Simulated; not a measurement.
Runs of the program on CoMo. The structure is hexagonal, space group P-6m2 (No. 187). The conventional cell has a = 2.695 Å, b = 2.695 Å, c = 4.184 Å, α = 90.00°, β = 90.00°, γ = 120.00°. Around Mo (site symmetry -6m2) lie 6 Co at 2.61 Å and 6 Mo at 2.69 Å. Around Co (site symmetry -6m2) lie 6 Mo at 2.61 Å and 6 Co at 2.69 Å. The cell comes from a database or a generator and needn't be the stable form of this composition.

```tsv
task	level	spin	k mesh	cutoff (eV)	atoms under strain	q mesh	points for each segment of the path	gap on the mesh (eV)	pressure (GPa)	moment (μB)
elastic constants	PBEsol	collinear, ferromagnetic start	10 × 10 × 6	420	clamped	-	-	none	(a)	0.44
phonons	PBEsol	collinear, ferromagnetic start	10 × 10 × 6	420	-	2 × 2 × 2	8	none	-	0.44
elastic constants	PBEsol	collinear, ferromagnetic start	8 × 8 × 5	420	relaxed	-	-	none	-7.4	0.36
phonons	PBEsol	collinear, ferromagnetic start	8 × 8 × 5	420	-	-	-	none	-	0.36
band structure	PBEsol	non-collinear, ferromagnetic start, SOC	11 × 11 × 7	420	-	-	14	none	-6.9	0.51
```

Alike in all rows: potentials or basis built-in PAW; cell as given; smearing fermi-dirac 0.05 eV.

Question: Fill in the values left out.

Answer: (a) -7.0.

Caveats: the PAW data sets come from PBE, with cores solved anew for the run's functional, which leaves a small shift of forces and pressure; the cell is more than 3 GPa from zero pressure, which shifts response properties (some runs); elastic constants of metals need much finer meshes, so these are rough (some runs); the elastic tensor has a negative eigenvalue, so either the cell is unstable as it stands or the mesh is too thin (some runs); the thresholds are loose for stress (some runs).

A k mesh can miss the band edges, and rows without SOC leave out spin-orbit coupling on Mo.

A gap of «none» marks a metal or a gap under the smearing width.

Wall times: PBEsol band structure with spin-orbit coupling (2 atoms), 39 s; PBEsol elastic-constant run (2 runs, 2 atoms), 47 to 59 s each; PBEsol phonon run (2 runs), 16 s to 2.1 min each. They ran on 2 threads of Arm Neoverse V1 or Arm Neoverse V2. Launch command: `dft run input.yaml --threads 2 --pin off --max-ram 5632MiB --backend cpu --events-out ev --progress --plain --runs-dir out`. Each time covers all that its run computed. The hosts were shared, so the times are rough. The program was a development build.
